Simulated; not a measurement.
# Ionising plutonium step by step, Pu⁴⁸⁺ to Pu⁷¹⁺

How much does each further electron of plutonium cost? Each ion is computed in its NIST ground configuration. The LB94 potential has no energy functional, so minus the highest eigenvalue is the estimate.

Program: a radial shooting solver on a logarithmic mesh, Libxc functionals. Level of theory: non-relativistic Kohn-Sham, LB94 model potential, spin-polarised, spherical densities, point nucleus; open shells are filled with parallel spins first. These are calculated values, not measurements, unless marked.

**1. What is computed**

| Property | Result |
| --- | --- |
| element | plutonium (Z = 94) |
| charges | 48 to 71 |
| first configuration | [Kr] 4d10 |
| last configuration | [Ar] 3d5 |

Outer shells as boxes (Hund's rule):

Pu⁴⁸⁺
```
[Kr] core
4d [↑↓][↑↓][↑↓][↑↓][↑↓]
```

Pu⁷¹⁺
```
[Ar] core
3d [↑ ][↑ ][↑ ][↑ ][↑ ]
```

LB94 adds a gradient term to the LDA potential that gives it a −1/r tail. It is a model potential with no energy functional, so Etot and Exc are not given.

**2. Pu⁴⁸⁺, [Kr] 4d10**

Input:

```text
Z 94
configuration [Kr] 4d10
relativity non-relativistic
functional lda,pw
model_potential LB94
spin polarised
nucleus point
```

**3. Pu⁴⁹⁺, [Kr] 4d9**

Input:

```text
Z 94
configuration [Kr] 4d9
relativity non-relativistic
functional lda,pw
model_potential LB94
spin polarised
nucleus point
```

**4. Pu⁵⁰⁺, [Kr] 4d8**

Changes since step 3:

```diff
@@ -1,3 +1,3 @@
 Z 94
-configuration [Kr] 4d9
+configuration [Kr] 4d8
 relativity non-relativistic
```

**5. Pu⁵¹⁺, [Kr] 4d7**

Changes since step 4:

```diff
@@ -1,3 +1,3 @@
 Z 94
-configuration [Kr] 4d8
+configuration [Kr] 4d7
 relativity non-relativistic
```

**6. Pu⁵²⁺, [Kr] 4d6**

Changes since step 5:

```diff
@@ -1,3 +1,3 @@
 Z 94
-configuration [Kr] 4d7
+configuration [Kr] 4d6
 relativity non-relativistic
```

**7. Pu⁵³⁺, [Kr] 4d5**

Changes since step 6:

```diff
@@ -1,3 +1,3 @@
 Z 94
-configuration [Kr] 4d6
+configuration [Kr] 4d5
 relativity non-relativistic
```

**8. Pu⁵⁴⁺, [Kr] 4d4**

Changes since step 7:

```diff
@@ -1,3 +1,3 @@
 Z 94
-configuration [Kr] 4d5
+configuration [Kr] 4d4
 relativity non-relativistic
```

**9. Pu⁵⁵⁺, [Kr] 4d3**

Changes since step 8:

```diff
@@ -1,3 +1,3 @@
 Z 94
-configuration [Kr] 4d4
+configuration [Kr] 4d3
 relativity non-relativistic
```

**10. Pu⁵⁶⁺, [Kr] 4d2**

Changes since step 9:

```diff
@@ -1,3 +1,3 @@
 Z 94
-configuration [Kr] 4d3
+configuration [Kr] 4d2
 relativity non-relativistic
```

**11. Pu⁵⁷⁺, [Kr] 4d1**

Input:

```text
Z 94
configuration [Kr] 4d1 5s0 5p0
relativity non-relativistic
functional lda,pw
model_potential LB94
spin polarised
nucleus point
```

**12. Pu⁵⁸⁺, [Kr]**

Input:

```text
Z 94
configuration [Kr]
relativity non-relativistic
functional lda,pw
model_potential LB94
spin polarised
nucleus point
```

**13. Pu⁵⁹⁺, [Ar] 3d10 4s2 4p5**

Changes since step 12:

```diff
@@ -1,3 +1,3 @@
 Z 94
-configuration [Kr]
+configuration [Ar] 3d10 4s2 4p5
 relativity non-relativistic
```

**14. Pu⁶⁰⁺, [Ar] 3d10 4s2 4p4**

Input:

```text
Z 94
configuration [Ar] 3d10 4s2 4p4
relativity non-relativistic
functional lda,pw
model_potential LB94
spin polarised
nucleus point
```

**15. Pu⁶¹⁺, [Ar] 3d10 4s2 4p3**

Input:

```text
Z 94
configuration [Ar] 3d10 4s2 4p3 5s0 4d0
relativity non-relativistic
functional lda,pw
model_potential LB94
spin polarised
nucleus point
```

**16. Pu⁶²⁺, [Ar] 3d10 4s2 4p2**

Input:

```text
Z 94
configuration [Ar] 3d10 4s2 4p2 5s0 4d0
relativity non-relativistic
functional lda,pw
model_potential LB94
spin polarised
nucleus point
```

**17. Pu⁶³⁺, [Ar] 3d10 4s2 4p1**

Input:

```text
Z 94
configuration [Ar] 3d10 4s2 4p1
relativity non-relativistic
functional lda,pw
model_potential LB94
spin polarised
nucleus point
```

**18. Pu⁶⁴⁺, [Ar] 3d10 4s2**

Input:

```text
Z 94
configuration [Ar] 3d10 4s2 4p0 5s0
relativity non-relativistic
functional lda,pw
model_potential LB94
spin polarised
nucleus point
```

**19. Pu⁶⁵⁺, [Ar] 3d10 4s1**

Input:

```text
Z 94
configuration [Ar] 3d10 4s1
relativity non-relativistic
functional lda,pw
model_potential LB94
spin polarised
nucleus point
```

**20. Pu⁶⁶⁺, [Ar] 3d10**

Input:

```text
Z 94
configuration [Ar] 3d10
relativity non-relativistic
functional lda,pw
model_potential LB94
spin polarised
nucleus point
```

**21. Pu⁶⁷⁺, [Ar] 3d9**

Input:

```text
Z 94
configuration [Ar] 3d9
relativity non-relativistic
functional lda,pw
model_potential LB94
spin polarised
nucleus point
```

**22. Pu⁶⁸⁺, [Ar] 3d8**

Changes since step 21:

```diff
@@ -1,3 +1,3 @@
 Z 94
-configuration [Ar] 3d9
+configuration [Ar] 3d8
 relativity non-relativistic
```

**23. Pu⁶⁹⁺, [Ar] 3d7**

Changes since step 22:

```diff
@@ -1,3 +1,3 @@
 Z 94
-configuration [Ar] 3d8
+configuration [Ar] 3d7
 relativity non-relativistic
```

**24. Pu⁷⁰⁺, [Ar] 3d6**

Input:

```text
Z 94
configuration [Ar] 3d6 4s0 4p0
relativity non-relativistic
functional lda,pw
model_potential LB94
spin polarised
nucleus point
```

**25. Pu⁷¹⁺, [Ar] 3d5**

Input:

```text
Z 94
configuration [Ar] 3d5
relativity non-relativistic
functional lda,pw
model_potential LB94
spin polarised
nucleus point
```

What does the calculation give? Wanted: for each run, species; configuration; −ε(HOMO); NIST; error.

As calculated:

```csv
species,configuration,−ε(HOMO) (eV),NIST (eV),error (%)
Pu⁴⁸⁺,[Kr] 4d10,2780.2,2774 (theory),+0.2
Pu⁴⁹⁺,[Kr] 4d9,2852.7,2844 (theory),+0.3
Pu⁵⁰⁺,[Kr] 4d8,2925.6,2918 (theory),+0.3
Pu⁵¹⁺,[Kr] 4d7,2999.2,2997 (theory),+0.1
Pu⁵²⁺,[Kr] 4d6,3073.2,3072 (theory),+0.0
Pu⁵³⁺,[Kr] 4d5,3159.1,3146 (theory),+0.4
Pu⁵⁴⁺,[Kr] 4d4,3234.6,3290 (theory),-1.7
Pu⁵⁵⁺,[Kr] 4d3,3310.6,3366 (theory),-1.6
Pu⁵⁶⁺,[Kr] 4d2,3387.2,3449 (theory),-1.8
Pu⁵⁷⁺,[Kr] 4d1,3464.3,3527 (theory),-1.8
Pu⁵⁸⁺,[Kr],3756.5,3836 (theory),-2.1
Pu⁵⁹⁺,[Ar] 3d10 4s2 4p5,3831.1,3911 (theory),-2.0
Pu⁶⁰⁺,[Ar] 3d10 4s2 4p4,3906.1,3993 (theory),-2.2
Pu⁶¹⁺,[Ar] 3d10 4s2 4p3,3988.8,4068 (theory),-1.9
Pu⁶²⁺,[Ar] 3d10 4s2 4p2,4064.6,4496 (theory),-9.6
Pu⁶³⁺,[Ar] 3d10 4s2 4p1,4140.9,4585 (theory),-9.7
Pu⁶⁴⁺,[Ar] 3d10 4s2,4335.2,4807 (theory),-9.8
Pu⁶⁵⁺,[Ar] 3d10 4s1,4413.0,4890 (theory),-9.8
Pu⁶⁶⁺,[Ar] 3d10,7821.6,7830 (theory),-0.1
Pu⁶⁷⁺,[Ar] 3d9,7992.7,7990 (theory),+0.0
Pu⁶⁸⁺,[Ar] 3d8,8164.9,8170 (theory),-0.1
Pu⁶⁹⁺,[Ar] 3d7,8337.9,8360 (theory),-0.3
Pu⁷⁰⁺,[Ar] 3d6,8511.7,8540 (theory),-0.3
Pu⁷¹⁺,[Ar] 3d5,8724.0,8710 (theory),+0.2
```

What this shows: Reference values: NIST Atomic Spectra Database (exp. measured, semi-emp. semi-empirical, theory a theoretical value adopted there). The steepest step, after dividing by the final charge, comes at Pu⁶⁶⁺ in [Ar] 3d10, where the value goes from 4413.0 to 7821.6 eV. There the highest level belongs to another shell. Relativity is left out here, which matters for elements this heavy. Open shells are spherical and high-spin; term and fine-structure splittings are not resolved.

Cost: 24 timed runs behind this needed 0.21 to 0.31 s of wall time each (median 0.27 s), on one thread (processor not recorded).
